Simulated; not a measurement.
**AlGeF (triplet): one geometry, many settings at distance Al2–Ge3 = 2.945 Å**

Aim: run AlGeF (triplet) at one geometry under a spread of methods and options, and see what each costs and gives.

Computed with an electronic-structure code, Gaussian basis. Level: the settings change from run to run.

36 further runs of the same task are left out: 11 for a known fault of the program, 18 that didn't finish, 7 set aside as unsound or not needed.

## (1) The system

The geometry derives from a PBE0/def2-TZVP stationary point (not a proven minimum). One bond is set to the value named and the two fragments are kept rigid. No spin-orbit coupling is included. The filled d shell of Ge may be among the frozen orbitals whatever the setting's name suggests; the logs give the count.

3 atoms, charge 0, spin multiplicity 3.

Atoms are counted from 1 here; the program's logs count them from 0.

Bond lengths: F1–Al2 1.648 Å.

Geometry (Å):

```csv
atom,x (Å),y (Å),z (Å)
F1,0.00000,0.00000,-2.08047
Al2,0.00000,0.00000,-0.43227
Ge3,0.00000,0.00000,2.51273
```

## (2) CCSDT on ROHF/6-31G

in.yaml

```yaml
crystal:
  periodic: [false, false, false]
  atoms:
    - {symbol: F, position_ang: [0.000000, 0.000000, -2.080467]}
    - {symbol: Al, position_ang: [0.000000, 0.000000, -0.432267]}
    - {symbol: Ge, position_ang: [0.000000, 0.000000, 2.512733]}
basis:
  gaussian: {orbitals: 6-31G, point_charges: [{charge: -0.50, position_ang: [3.364, -0.833, -0.403]}]}
magnetization: {spin_polarized: false, initial_magnetization: 2}
correlation: {method: ccsdt, electrons: outside_noble_gas, diis_vectors: 4}
```

Launch:

```sh
> dft run in.yaml --threads 1 --pin off --events-out ev --progress --plain --max-ram 2393MiB
```

Standard output:

```text
Functional definition: HF
  name "HF"
  cite "Fock, Z. Phys. 61, 126 (1930) doi:10.1007/BF01340294"
  parent pbe
  exchange = exact_x
  correlation = 0
818 factors; integrals over basis functions are off by at most 1.4e-7 eV
mean field evaluation 1: about -65751.1927 eV, gradient 2.9e1 eV
mean field evaluation 2: about -65751.2536 eV, gradient 2.9e1 eV
mean field evaluation 4: about -65753.0948 eV, gradient 1.3e0 eV
mean field evaluation 8: about -65753.1247 eV, gradient 2.8e-1 eV
mean field evaluation 16: about -65752.3553 eV, gradient 2.2e1 eV
mean field evaluation 32: about -65752.4635 eV, gradient 2.4e0 eV
mean field evaluation 64: about -65748.6236 eV, gradient 1.1e1 eV
mean field evaluation 96: about -65751.8497 eV, gradient 1.9e-2 eV
mean field evaluation 128: about -65749.5200 eV, gradient 6.0e-1 eV
mean field evaluation 160: about -65749.7633 eV, gradient 3.4e-1 eV
mean field evaluation 192: about -65749.1341 eV, gradient 1.1e-1 eV
mean field evaluation 224: about -65748.9731 eV, gradient 7.9e-3 eV
mean field evaluation 256: about -65747.0551 eV, gradient 3.2e1 eV
mean field -65753.12566654 eV, -2416.3827991759 hartree, gradient 1.6e-6 eV, S^2 2.000000; 11 other end points of the search recorded, 0 dependent functions left out
mean field evaluation 288: about -65751.2624 eV, gradient 2.0e1 eV
mean field evaluation 320: about -65753.1483 eV, gradient 2.7e-1 eV
determinant -65753.12566654 eV, -2416.3827991759 hartree, with singles and doubles -65758.32128004 eV, -2416.5737344504 hartree
determinant -65751.92847983 eV, -2416.3388033759 hartree, with singles and doubles -65757.26773425 eV, -2416.5350173568 hartree
determinant -65751.84971730 eV, -2416.3359089063 hartree, with singles and doubles -65757.18627188 eV, -2416.5320236699 hartree
determinant -65750.21098512 eV, -2416.2756866096 hartree, with singles and doubles -65755.52574052 eV, -2416.4710002681 hartree
determinant -65749.77279078 eV, -2416.2595832646 hartree, with singles and doubles -65755.32878902 eV, -2416.4637624337 hartree
determinant -65749.76387937 eV, -2416.2592557763 hartree, with singles and doubles -65755.09676995 eV, -2416.4552358902 hartree
20 core orbitals not correlated: weight in the atoms' cores, before any rotation towards them, 1.000 or more for the frozen orbitals, at most 0.000 for the correlated occupied ones
reference -65753.12566654 eV, -2416.3827991759 hartree; 8, 6 occupied and 23, 25 virtual orbitals, 818 factors
second order -4.78028402 eV of doubles, -0.02554176 eV of singles
cycle   1  -4.90161505 eV  change   -9.6e-2 eV  update   1.0e-1
cycle   2  -5.14348481 eV  change   -2.4e-1 eV  update   5.8e-2
cycle   3  -5.30552720 eV  change   -1.6e-1 eV  update   3.1e-2
cycle   4  -5.31988851 eV  change   -1.4e-2 eV  update   1.4e-2
cycle   5  -5.31957686 eV  change    3.1e-4 eV  update   8.7e-3
cycle   6  -5.32335156 eV  change   -3.8e-3 eV  update   4.9e-3
cycle   7  -5.32266578 eV  change    6.9e-4 eV  update   3.6e-3
cycle   8  -5.32307558 eV  change   -4.1e-4 eV  update   1.6e-3
cycle   9  -5.32390347 eV  change   -8.3e-4 eV  update   8.0e-4
cycle  10  -5.32467759 eV  change   -7.7e-4 eV  update   5.2e-4
cycle  11  -5.32459660 eV  change    8.1e-5 eV  update   3.4e-4
cycle  12  -5.32476453 eV  change   -1.7e-4 eV  update   2.0e-4
cycle  13  -5.32488236 eV  change   -1.2e-4 eV  update   1.5e-4
cycle  14  -5.32488187 eV  change    4.9e-7 eV  update   1.1e-4
cycle  15  -5.32487487 eV  change    7.0e-6 eV  update   7.1e-5
cycle  16  -5.32487402 eV  change    8.5e-7 eV  update   5.5e-5
cycle  17  -5.32483563 eV  change    3.8e-5 eV  update   4.5e-5
cycle  18  -5.32483733 eV  change   -1.7e-6 eV  update   3.4e-5
cycle  19  -5.32484317 eV  change   -5.8e-6 eV  update   2.2e-5
cycle  20  -5.32483472 eV  change    8.4e-6 eV  update   1.7e-5
cycle  21  -5.32483627 eV  change   -1.5e-6 eV  update   1.2e-5
cycle  22  -5.32483710 eV  change   -8.3e-7 eV  update   8.6e-6
cycle  23  -5.32483358 eV  change    3.5e-6 eV  update   6.7e-6
cycle  24  -5.32483493 eV  change   -1.4e-6 eV  update   5.2e-6
cycle  25  -5.32483445 eV  change    4.8e-7 eV  update   3.6e-6
cycle  26  -5.32483296 eV  change    1.5e-6 eV  update   2.7e-6
cycle  27  -5.32483336 eV  change   -4.0e-7 eV  update   1.9e-6
cycle  28  -5.32483333 eV  change    3.1e-8 eV  update   1.4e-6
Total energy: -65758.45049987 eV, -2416.5784831915 hartree
```

It took 31 s on 1 thread of Intel Xeon Platinum 8488C, shared host.

From the report: correlation -5.3248 eV; T1 0.024; largest double amplitude 0.06.

## (3) BCCD(T) on ROHF/6-31G*

in.yaml

```yaml
crystal:
  periodic: [false, false, false]
  atoms:
    - {symbol: F, position_ang: [0.000000, 0.000000, -2.080467]}
    - {symbol: Al, position_ang: [0.000000, 0.000000, -0.432267]}
    - {symbol: Ge, position_ang: [0.000000, 0.000000, 2.512733]}
basis:
  gaussian: {orbitals: "6-31G*"}
magnetization: {spin_polarized: false, initial_magnetization: 2}
correlation: {method: bccd_t, electrons: outside_noble_gas}
accuracy: high
output: {forces: true}
```

The command is unchanged.

Standard output:

```text
Functional definition: HF
  name "HF"
  cite "Fock, Z. Phys. 61, 126 (1930) doi:10.1007/BF01340294"
  parent pbe
  exchange = exact_x
  correlation = 0
1130 factors; integrals over basis functions are off by at most 7.0e-9 eV
mean field evaluation 1: about -65753.1175 eV, gradient 2.9e1 eV
mean field evaluation 2: about -65753.1403 eV, gradient 2.9e1 eV
mean field evaluation 4: about -65755.0916 eV, gradient 1.6e0 eV
mean field evaluation 8: about -65755.1116 eV, gradient 1.3e-1 eV
mean field evaluation 16: about -65755.1118 eV, gradient 2.3e-8 eV
mean field evaluation 32: about -65755.1103 eV, gradient 2.5e-1 eV
mean field evaluation 64: about -65753.9014 eV, gradient 1.4e-3 eV
mean field evaluation 96: about -65752.2432 eV, gradient 5.5e-3 eV
mean field evaluation 128: about -65751.2023 eV, gradient 8.0e-2 eV
mean field evaluation 160: about -65751.6604 eV, gradient 3.0e1 eV
mean field evaluation 192: about -65753.9014 eV, gradient 8.2e-4 eV
mean field evaluation 224: about -65751.8704 eV, gradient 2.1e0 eV
mean field evaluation 256: about -65749.1439 eV, gradient 2.7e1 eV
mean field evaluation 288: about -65750.2636 eV, gradient 1.1e-3 eV
mean field evaluation 320: about -65753.9011 eV, gradient 1.1e-1 eV
mean field evaluation 352: about -65752.2433 eV, gradient 1.0e-3 eV
mean field evaluation 384: about -65751.1704 eV, gradient 8.5e-1 eV
mean field evaluation 416: about -65753.8657 eV, gradient 1.9e-1 eV
mean field -65755.11184333 eV, -2416.4557898268 hartree, gradient 2.3e-8 eV, S^2 2.000000; 9 other end points of the search recorded, 0 dependent functions left out
mean field evaluation 448: about -65754.4466 eV, gradient 3.6e0 eV
determinant -65755.11184333 eV, -2416.4557898268 hartree, with singles and doubles -65763.17451018 eV, -2416.7520873683 hartree
determinant -65753.90139439 eV, -2416.4113066485 hartree, with singles and doubles -65762.10180945 eV, -2416.7126663437 hartree
determinant -65752.24325011 eV, -2416.3503709701 hartree, with singles and doubles -65760.30067010 eV, -2416.6464756935 hartree
determinant -65751.82986938 eV, -2416.3351795087 hartree, with singles and doubles -65760.15325823 eV, -2416.6410584070 hartree
20 core orbitals not correlated: weight in the atoms' cores, before any rotation towards them, 1.000 or more for the frozen orbitals, at most 0.000 for the correlated occupied ones
reference -65755.11184333 eV, -2416.4557898268 hartree; 8, 6 occupied and 41, 43 virtual orbitals, 1130 factors
second order -7.36556750 eV of doubles, -0.05878803 eV of singles
cycle   1  -8.03867498 eV  change    2.4e-2 eV  update   1.4e-2
cycle   2  -8.03245215 eV  change    6.2e-3 eV  update   4.2e-3
cycle   3  -8.03315890 eV  change   -7.1e-4 eV  update   2.0e-3
cycle   4  -8.03112185 eV  change    2.0e-3 eV  update   1.0e-3
cycle   5  -8.03107849 eV  change    4.3e-5 eV  update   6.1e-4
cycle   6  -8.03128758 eV  change   -2.1e-4 eV  update   2.6e-4
cycle   7  -8.03122301 eV  change    6.5e-5 eV  update   1.0e-4
cycle   8  -8.03120268 eV  change    2.0e-5 eV  update   4.0e-5
cycle   9  -8.03120587 eV  change   -3.2e-6 eV  update   1.7e-5
cycle  10  -8.03121006 eV  change   -4.2e-6 eV  update   7.9e-6
cycle  11  -8.03120793 eV  change    2.1e-6 eV  update   3.5e-6
cycle  12  -8.03120921 eV  change   -1.3e-6 eV  update   1.7e-6
cycle  13  -8.03120908 eV  change    1.3e-7 eV  update   7.9e-7
cycle  14  -8.03120903 eV  change    5.4e-8 eV  update   3.3e-7
cycle  15  -8.03120902 eV  change    4.9e-9 eV  update   1.9e-7
cycle  16  -8.03120899 eV  change    3.8e-8 eV  update   9.9e-8
cycle  17  -8.03120900 eV  change   -1.4e-8 eV  update   5.9e-8
cycle  18  -8.03120898 eV  change    1.8e-8 eV  update   3.7e-8
cycle  19  -8.03120871 eV  change    2.8e-7 eV  update   9.6e-8
cycle  20  -8.03120876 eV  change   -5.5e-8 eV  update   3.8e-8
cycle  21  -8.03120874 eV  change    2.6e-8 eV  update   1.9e-8
cycle  22  -8.03120874 eV  change   -4.7e-9 eV  update   1.0e-8
cycle  23  -8.03120874 eV  change    2.3e-9 eV  update   4.9e-9
cycle  24  -8.03120874 eV  change  -7.6e-10 eV  update   2.0e-9
cycle  25  -8.03120874 eV  change   4.0e-10 eV  update  9.3e-10
perturbative correction -0.23199838 eV, -0.0085257831 hartree
the calculation of the forces begins
Total energy: -65763.37505045 eV, -2416.7594570874 hartree
Atom 0 at     0.000000     0.000000    -2.080467 Å, force    -0.000000    -0.000000    -0.368285 eV/Å
Atom 1 at     0.000000     0.000000    -0.432267 Å, force     0.000000    -0.000000     1.273221 eV/Å
Atom 2 at     0.000000     0.000000     2.512733 Å, force    -0.000000     0.000000    -0.904936 eV/Å
Dipole moment:    -0.000000    -0.000000    -0.124144 e Å
```

It took 50 s on 1 thread of Intel Xeon Platinum 8488C, shared host; peak memory 0.56 GiB.

From the report: correlation -8.2632 eV; largest double amplitude 0.07.

## (4) CCSDTQ on ROHF/STO-3G

in.yaml

```yaml
crystal:
  periodic: [false, false, false]
  atoms:
    - {symbol: F, position_ang: [0.000000, 0.000000, -2.080467]}
    - {symbol: Al, position_ang: [0.000000, 0.000000, -0.432267]}
    - {symbol: Ge, position_ang: [0.000000, 0.000000, 2.512733]}
basis:
  gaussian: {orbitals: STO-3G}
magnetization: {spin_polarized: false, initial_magnetization: 2}
correlation: {method: ccsdtq, electrons: outside_noble_gas, diis_vectors: 12}
scf: {omitted_lower_state_checks: [cluster_reference]}
```

Same command.

Standard output:

```text
Functional definition: HF
  name "HF"
  cite "Fock, Z. Phys. 61, 126 (1930) doi:10.1007/BF01340294"
  parent pbe
  exchange = exact_x
  correlation = 0
these checks for a lower state are left out or cut short: cluster_reference
437 factors; integrals over basis functions are off by at most 5.5e-8 eV
mean field evaluation 1: about -64998.0646 eV, gradient 2.0e1 eV
mean field evaluation 2: about -64998.0862 eV, gradient 2.0e1 eV
mean field evaluation 4: about -65000.0642 eV, gradient 9.3e-1 eV
mean field evaluation 8: about -65000.0694 eV, gradient 1.9e-2 eV
mean field evaluation 16: about -64999.3733 eV, gradient 2.0e0 eV
mean field -65000.06938678 eV, -2388.7084913346 hartree, gradient 1.5e-6 eV, S^2 2.000000; 2 other end points of the search recorded, 0 dependent functions left out
20 core orbitals not correlated, not the lowest: weight in the atoms' cores, before any rotation towards them, 0.993 or more for the frozen orbitals, at most 0.004 for the correlated occupied ones
reference -65000.06938678 eV, -2388.7084913346 hartree; 8, 6 occupied and 4, 6 virtual orbitals, 437 factors
second order -1.41388317 eV of doubles, -0.01143793 eV of singles
cycle   1  -1.55296658 eV  change   -1.3e-1 eV  update   1.1e-1
cycle   2  -1.80339503 eV  change   -2.5e-1 eV  update   7.6e-2
cycle   3  -1.95994645 eV  change   -1.6e-1 eV  update   3.8e-2
cycle   4  -1.99930992 eV  change   -3.9e-2 eV  update   3.1e-2
cycle   5  -2.01178278 eV  change   -1.2e-2 eV  update   1.5e-2
cycle   6  -2.00972466 eV  change    2.1e-3 eV  update   1.1e-2
cycle   7  -2.01360946 eV  change   -3.9e-3 eV  update   5.3e-3
cycle   8  -2.01403409 eV  change   -4.2e-4 eV  update   7.1e-3
cycle   9  -2.01032541 eV  change    3.7e-3 eV  update   2.8e-3
cycle  10  -2.01049262 eV  change   -1.7e-4 eV  update   1.3e-3
cycle  11  -2.01220740 eV  change   -1.7e-3 eV  update   1.0e-3
cycle  12  -2.01232864 eV  change   -1.2e-4 eV  update   5.9e-4
cycle  13  -2.01188937 eV  change    4.4e-4 eV  update   3.1e-4
cycle  14  -2.01196035 eV  change   -7.1e-5 eV  update   4.6e-4
cycle  15  -2.01195690 eV  change    3.4e-6 eV  update   2.2e-4
cycle  16  -2.01195960 eV  change   -2.7e-6 eV  update   1.2e-4
cycle  17  -2.01199228 eV  change   -3.3e-5 eV  update   1.1e-4
cycle  18  -2.01204532 eV  change   -5.3e-5 eV  update   3.8e-5
cycle  19  -2.01205750 eV  change   -1.2e-5 eV  update   3.2e-5
cycle  20  -2.01204703 eV  change    1.0e-5 eV  update   2.0e-5
cycle  21  -2.01204150 eV  change    5.5e-6 eV  update   2.1e-5
cycle  22  -2.01204417 eV  change   -2.7e-6 eV  update   1.6e-5
cycle  23  -2.01204320 eV  change    9.6e-7 eV  update   1.1e-5
cycle  24  -2.01204237 eV  change    8.3e-7 eV  update   9.4e-6
cycle  25  -2.01204278 eV  change   -4.1e-7 eV  update   1.4e-5
cycle  26  -2.01204328 eV  change   -4.9e-7 eV  update   8.7e-6
cycle  27  -2.01204323 eV  change    4.8e-8 eV  update   5.3e-7
Total energy: -65002.08143001 eV, -2388.7824325595 hartree
Checks for a lower state left out: cluster_reference
```

It took 56 s on 1 thread of Intel Xeon Platinum 8488C, shared host; peak memory 0.79 GiB.

From the report: correlation -2.0120 eV; T1 0.022; largest double amplitude 0.09.

## (5) All runs side by side

```csv
level,correlated,functions,energy (eV),time
CCSDT on ROHF/6-31G (beside a point charge),outside noble gas,51,-65758.4505,31 s
BCCD(T) on ROHF/6-31G*,outside noble gas,69,-65763.3751,50 s
CCSDTQ on ROHF/STO-3G,outside noble gas,32,-65002.0814,56 s
```

## (6) Results

```
quantity                                              value
    runs                                                  3
quickest  CCSDT on ROHF/6-31G (beside a point charge), 31 s
 slowest                        CCSDTQ on ROHF/STO-3G, 56 s
```

Total energies in different bases, with other cores or another treatment of relativity can't be set against each other. The times lie within a factor of two.
